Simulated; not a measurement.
# GaP: the cost of one run

Method: DFT PBEsol, scalar-relativistic, plane waves, PAW.

3 further runs of the same task are left out: 2 that didn't finish, 1 set aside as unsound or not needed.

**1. Starting point**

Symmetry: F-43m, No. 216, cubic system. Conventional cell: a = 5.291 Å, b = 5.291 Å, c = 5.291 Å, α = 90.00°, β = 90.00°, γ = 90.00°. Around Cu (site symmetry -43m) lie 4 Cl at 2.29 Å. Cl (site symmetry -43m) has 4 Cu at 2.29 Å as nearest neighbours.

Structure file:

```
Cu Cl
1.0
     0.00000   -2.64545   -2.64545
     2.64545    0.00000   -2.64545
     2.64545   -2.64545    0.00000
Cu Cl
1 1
Direct
  0.00000 0.00000 0.00000
  0.75000 0.75000 0.75000
```

It is the result of an earlier relaxation at this level (volume 18.51 Å³/atom; gap on the mesh: 0.55 eV).

**2. The film's bulk: GaP**

Relaxed beforehand at this level: -2242.0274 eV/atom, gap on the mesh 1.50 eV.

```
Ga P
1.0
     0.00000   -2.71923   -2.71923
     2.71923    0.00000   -2.71923
     2.71923   -2.71923    0.00000
Ga P
1 1
Cartesian
  0.0000 0.0000 0.0000
  4.0788 -4.0788 -4.0788
```

**3. The film's bulk on the base's lattice**

The (111) plane of GaP is fitted to the (111) plane of CuCl, a strain of -2.7 % along x and -2.7 % along y; the third vector and the atoms relax.

Contents of input.yaml:

```yaml
crystal:
  lattice:
    - [3.741233039, 0.0, 0.0]
    - [-1.8706165195, 3.2400028533, 0.0]
    - [1.8706165195, -1.0800009511, 3.2452563257]
  atoms:
    - { symbol: Ga, position: [0.0, 0.0, 0.0] }
    - { symbol: P, position: [0.75, 0.25, 0.75] }
basis:
  ecutwfc: 420
kpoints:
  mp_grid: { grid: [9, 9, 11] }
hamiltonian:
  xc: pbesol
scf:
  occupations: { method: gaussian, width: 0.02 }
output:
  forces: true
  stress: true
  eigenvalues: true
relax:
  adjacent_minimum: "off"
  f_tol: 0.01
  max_steps: 50
  cell: { fix: [a, b, gamma], stress_tol: 0.1 }
```

Started as:

```console
$ dft run input.yaml --threads 2 --pin off --max-ram 6144MiB --backend cpu --events-out ev --progress --plain --runs-dir out
```

What time and memory should one allow on 2 threads of an Arm CPU, shared host?

About 36 s, with a peak of 0.46 GiB.
